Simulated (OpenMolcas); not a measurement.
# Pt⁴⁺ among point charges: CASSCF and CASPT2 levels and susceptibility, part 2 of 2

How does a field of 5 point charges split the states of Pt⁴⁺, and what χT follows?

OpenMolcas 26.06; ANO-RCC-VDZP, DKH2, active space 6 electrons in 5 orbitals (5d), orbitals: per spin and parity. Surroundings: 5 point charges of -2 e arranged as a square pyramid (C4v), 2.17 Å from the ion, with the axial distance 1.953 Å. Earlier steps stand in the parts before.

### Step 7. CASPT2: IPEA 0.25, imaginary shift 0.1 (closed shells correlated: 4f 5s 5p)

Input file a.inp:

```
>>> COPY JOB001 $Project.JobIph
&CASPT2
Multistate=5 1 2 3 4 5
NoMult
Frozen=23
IPEA=0.25
Imaginary=0.1
MaxIter=60
WThr=0.0 0.3 0.05
PrWF=0.5
NoMix
>>> COPY JOB002 $Project.JobIph
&CASPT2
Multistate=45 1 2 3 4 5 6 7 8 9 10 11 12 13 14 15 16 17 18 19 20 21 22
23 24 25 26 27 28 29 30 31 32 33 34 35 36 37 38 39 40 41 42 43 44 45
NoMult
Frozen=23
IPEA=0.25
Imaginary=0.1
MaxIter=60
WThr=0.0 0.3 0.05
PrWF=0.5
NoMix
>>> COPY JOB003 $Project.JobIph
&CASPT2
Multistate=50 1 2 3 4 5 6 7 8 9 10 11 12 13 14 15 16 17 18 19 20 21 22
23 24 25 26 27 28 29 30 31 32 33 34 35 36 37 38 39 40 41 42 43 44 45 46
47 48 49 50
NoMult
Frozen=23
IPEA=0.25
Imaginary=0.1
MaxIter=60
WThr=0.0 0.3 0.05
PrWF=0.5
NoMix
```

Output:

```text
Orbital specifications:
      -----------------------

      Symmetry species                           1
                                                 a
      Frozen orbitals                           23
      Inactive orbitals                         11
      Active orbitals                            5
      Secondary orbitals                        20
      Deleted orbitals                           0
      Number of basis functions                 59
Type of calculation                        SS-CASPT2
      Fock operator                              state-specific
      IPEA shift                                 0.25
      Real shift                                 0.00
      Imaginary shift                            0.10
      The input orbitals will be transformed to quasi-canonical
Reference energy:      -18402.4006868460
      E2 (Non-variational):      -0.2671749982
      Shift correction:          -0.0001214954
      E2 (Variational):          -0.2672964936
      Total energy:          -18402.6679833395
      Residual norm:              0.0000002346
      Reference weight:           0.95209
      Contributions to the CASPT2 correlation energy
      Active & Virtual Only:         -0.0691561938
      One Inactive Excited:          -0.1125268784
      Two Inactive Excited:          -0.0854919259
Reference energy:      -18402.4006868460
      E2 (Non-variational):      -0.2671749982
      Shift correction:          -0.0001214954
      E2 (Variational):          -0.2672964936
      Total energy:          -18402.6679833395
      Residual norm:              0.0000002346
      Reference weight:           0.95209
      Contributions to the CASPT2 correlation energy
      Active & Virtual Only:         -0.0691561938
      One Inactive Excited:          -0.1125268784
      Two Inactive Excited:          -0.0854919259
::    CASPT2 Root  1     Total energy: -18402.66798334
::    CASPT2 Root  2     Total energy: -18402.66798334
::    CASPT2 Root  3     Total energy: -18402.66335840
::    CASPT2 Root  4     Total energy: -18402.64854669
::    CASPT2 Root  5     Total energy: -18402.61717560
Orbital specifications:
      -----------------------

      Symmetry species                           1
                                                 a
      Frozen orbitals                           23
      Inactive orbitals                         11
      Active orbitals                            5
      Secondary orbitals                        20
      Deleted orbitals                           0
      Number of basis functions                 59
Type of calculation                        SS-CASPT2
      Fock operator                              state-specific
      IPEA shift                                 0.25
      Real shift                                 0.00
      Imaginary shift                            0.10
      The input orbitals will be transformed to quasi-canonical
Reference energy:      -18402.3312907755
      E2 (Non-variational):      -0.2705645893
      Shift correction:          -0.0001095891
      E2 (Variational):          -0.2706741785
      Total energy:          -18402.6019649540
      Residual norm:              0.0000009224
      Reference weight:           0.95236
      Contributions to the CASPT2 correlation energy
      Active & Virtual Only:         -0.0705573893
      One Inactive Excited:          -0.1132935449
      Two Inactive Excited:          -0.0867136552
Reference energy:      -18402.3312907755
      E2 (Non-variational):      -0.2705645893
      Shift correction:          -0.0001095892
      E2 (Variational):          -0.2706741785
      Total energy:          -18402.6019649540
      Residual norm:              0.0000009224
      Reference weight:           0.95236
      Contributions to the CASPT2 correlation energy
      Active & Virtual Only:         -0.0705573907
      One Inactive Excited:          -0.1132935443
      Two Inactive Excited:          -0.0867136543
::    CASPT2 Root  1     Total energy: -18402.60196495
::    CASPT2 Root  2     Total energy: -18402.60196495
::    CASPT2 Root  3     Total energy: -18402.60105723
::    CASPT2 Root  4     Total energy: -18402.59233978
::    CASPT2 Root  5     Total energy: -18402.58557671
::    CASPT2 Root  6     Total energy: -18402.58557671
::    CASPT2 Root  7     Total energy: -18402.58267263
::    CASPT2 Root  8     Total energy: -18402.57962968
::    CASPT2 Root  9     Total energy: -18402.57962968
::    CASPT2 Root 10     Total energy: -18402.57805619
::    CASPT2 Root 11     Total energy: -18402.57484719
::    CASPT2 Root 12     Total energy: -18402.57979821
::    CASPT2 Root 13     Total energy: -18402.57979821
::    CASPT2 Root 14     Total energy: -18402.57030289
::    CASPT2 Root 15     Total energy: -18402.56883582
::    CASPT2 Root 16     Total energy: -18402.56637332
::    CASPT2 Root 17     Total energy: -18402.56637333
::    CASPT2 Root 18     Total energy: -18402.56344481
::    CASPT2 Root 19     Total energy: -18402.55786956
::    CASPT2 Root 20     Total energy: -18402.55669645
::    CASPT2 Root 21     Total energy: -18402.55669645
::    CASPT2 Root 22     Total energy: -18402.55340646
::    CASPT2 Root 23     Total energy: -18402.55340646
::    CASPT2 Root 24     Total energy: -18402.55114105
::    CASPT2 Root 25     Total energy: -18402.53837554
::    CASPT2 Root 26     Total energy: -18402.54225805
::    CASPT2 Root 27     Total energy: -18402.53252646
::    CASPT2 Root 28     Total energy: -18402.53252647
::    CASPT2 Root 29     Total energy: -18402.53203452
::    CASPT2 Root 30     Total energy: -18402.53493833
Orbital specifications:
      -----------------------

      Symmetry species                           1
                                                 a
      Frozen orbitals                           23
      Inactive orbitals                         11
      Active orbitals                            5
      Secondary orbitals                        20
      Deleted orbitals                           0
      Number of basis functions                 59
Type of calculation                        SS-CASPT2
      Fock operator                              state-specific
      IPEA shift                                 0.25
      Real shift                                 0.00
      Imaginary shift                            0.10
      The input orbitals will be transformed to quasi-canonical
Reference energy:      -18402.2947787838
      E2 (Non-variational):      -0.2690041925
      Shift correction:          -0.0001044038
      E2 (Variational):          -0.2691085963
      Total energy:          -18402.5638873801
      Residual norm:              0.0000006792
      Reference weight:           0.95326
      Contributions to the CASPT2 correlation energy
      Active & Virtual Only:         -0.0704372319
      One Inactive Excited:          -0.1119004754
      Two Inactive Excited:          -0.0866664853
Reference energy:      -18402.2866385409
      E2 (Non-variational):      -0.2727333989
      Shift correction:          -0.0001198291
      E2 (Variational):          -0.2728532280
      Total energy:          -18402.5594917689
      Residual norm:              0.0000009266
      Reference weight:           0.95124
      Contributions to the CASPT2 correlation energy
      Active & Virtual Only:         -0.0713074927
      One Inactive Excited:          -0.1156578138
      Two Inactive Excited:          -0.0857680924
::    CASPT2 Root  1     Total energy: -18402.56388738
::    CASPT2 Root  2     Total energy: -18402.55949177
::    CASPT2 Root  3     Total energy: -18402.55949177
::    CASPT2 Root  4     Total energy: -18402.55272454
::    CASPT2 Root  5     Total energy: -18402.55417893
::    CASPT2 Root  6     Total energy: -18402.54466132
::    CASPT2 Root  7     Total energy: -18402.54752711
::    CASPT2 Root  8     Total energy: -18402.54039485
::    CASPT2 Root  9     Total energy: -18402.54039484
::    CASPT2 Root 10     Total energy: -18402.53906001
::    CASPT2 Root 11     Total energy: -18402.53906001
::    CASPT2 Root 12     Total energy: -18402.53773539
::    CASPT2 Root 13     Total energy: -18402.53464217
::    CASPT2 Root 14     Total energy: -18402.52948943
::    CASPT2 Root 15     Total energy: -18402.52933788
::    CASPT2 Root 16     Total energy: -18402.52147472
::    CASPT2 Root 17     Total energy: -18402.52014745
::    CASPT2 Root 18     Total energy: -18402.51950686
::    CASPT2 Root 19     Total energy: -18402.51950686
::    CASPT2 Root 20     Total energy: -18402.50963003
::    CASPT2 Root 21     Total energy: -18402.50590598
::    CASPT2 Root 22     Total energy: -18402.50590599
::    CASPT2 Root 23     Total energy: -18402.50653284
::    CASPT2 Root 24     Total energy: -18402.49788760
::    CASPT2 Root 25     Total energy: -18402.50561629
::    CASPT2 Root 26     Total energy: -18402.50561629
::    CASPT2 Root 27     Total energy: -18402.50149109
::    CASPT2 Root 28     Total energy: -18402.49284731
::    CASPT2 Root 29     Total energy: -18402.49284731
::    CASPT2 Root 30     Total energy: -18402.48328465
```

This run: 14 s of run time, 1 thread, shared host.

SS-CASPT2: lowest energy less the reference's lowest, -0.2673 hartree; reference weights 0.941 to 0.953.

Spin-free states:

```
  state  degeneracy  E (cm-1)  free-ion L (%)
quintet           2         0         D (100)
quintet           1      1015         D (100)
quintet           1      4266         D (100)
quintet           1     11151         D (100)
triplet           2     14489          H (57)
triplet           1     14689          G (38)
triplet           1     16602          H (55)
triplet           2     18086          H (75)
triplet           1     18724          H (64)
triplet           2     19354          P (34)
triplet           2     19391          H (68)
triplet           1     19737          H (45)
triplet           1     20441          H (89)
triplet           1     21438          H (60)
triplet           1     21760          F (65)
triplet           2     22301          F (36)
singlet           1     22846          I (49)
triplet           1     22944          P (57)
singlet           2     23811          I (62)
triplet           1     24167          G (96)
triplet           2     24425          F (54)
singlet           1     24977          I (52)
triplet           2     25147          G (60)
singlet           1     25296          I (54)
```

With spin-orbit coupling:

```
E (cm-1)  Degeneracy  2S+1               g
       0           1     5                
     120           2     5  0.00 0.00 2.74
     380           1     5                
     820           1     5                
    2080           2     5  0.00 0.00 8.97
    5430           1     5                
    5800           1     5                
    6700           1     5                
    7510           1     5                
    7630           2     5  0.00 0.00 4.33
    8490           1     5                
    9400           1     5                
   10080           2     5  0.00 0.00 0.13
   10800           1     5                
   11650           2     5  0.00 0.00 2.05
   15540           1     5                
   16140           1     3                
   16340           2     3  0.00 0.00 0.43
   16540           2     5  0.00 0.00 0.03
   16700           1     3                
   17460           1     5                
   18670           1     5                
   19690           1     3                
   20540           1     3
```

Powder χT (cm³ K/mol): 0.11 at 2 K, 0.27 at 5 K, 0.55 at 10 K, 1.09 at 20 K, 2.55 at 50 K, 3.68 at 100 K, 4.05 at 150 K, 4.23 at 200 K, 4.33 at 250 K, 4.40 at 300 K.

### Step 8. The methods side by side

A. CASSCF
B. SS-CASPT2, IPEA 0.25, imaginary shift 0.1 (closed shells correlated: 4f 5s 5p)

```
method  ground state  first state of that spin (cm-1)  first gap with spin-orbit (cm-1)  χT at 300 K
     A       quintet                     quintet 1328                             122.0         4.46
     B       quintet                     quintet 1015                             124.7         4.40
```

### Step 9. Results

What follows sums up all 2 parts.

| quantity | value |
| --- | --- |
| method | SS-CASPT2, IPEA 0.25, imaginary shift 0.1 (closed shells correlated: 4f 5s 5p) |
| spin-free ground state | quintet, 2-fold in its orbital part |
| first state of the same spin within the active space | quintet at 1020 cm⁻¹ |
| lowest level | 1-fold |
| next level | 124.7 cm⁻¹ |
| χT at 300 K | 4.40 cm³ K/mol |
| effective moment at 300 K | 5.93 μB |

Cost by method:

```
                                                 method  time of its own steps  time with the reference
                                              A. CASSCF                   16 s                     16 s
B. SS-CASPT2, IPEA 0.25, imaginary shift 0.1, +4f 5s 5p                   14 s                     30 s
```

Times are of one thread on a shared host.

The spin-free ground state (quintet) comes to 100 % from free-ion D terms and keeps the highest spin of the shell. χT at 300 K is 4.40, against 3.01 cm³ K/mol for the spin alone, so orbital moment adds to it. An active space of the d shell alone favours high spin; real ions in strong fields can be low spin. The field of point charges can differ much from that of real complexes. With metal d orbitals alone active, the gaps between spin states are rough; where two lie within a few thousand cm-1, their order is open. Point charges carry no covalency, so the field is a model and not that of real ligands.

Time and hardware: of two timed runs behind this, the shorter needed 14 s of wall time and the longer 16 s, on one thread (processor not recorded).
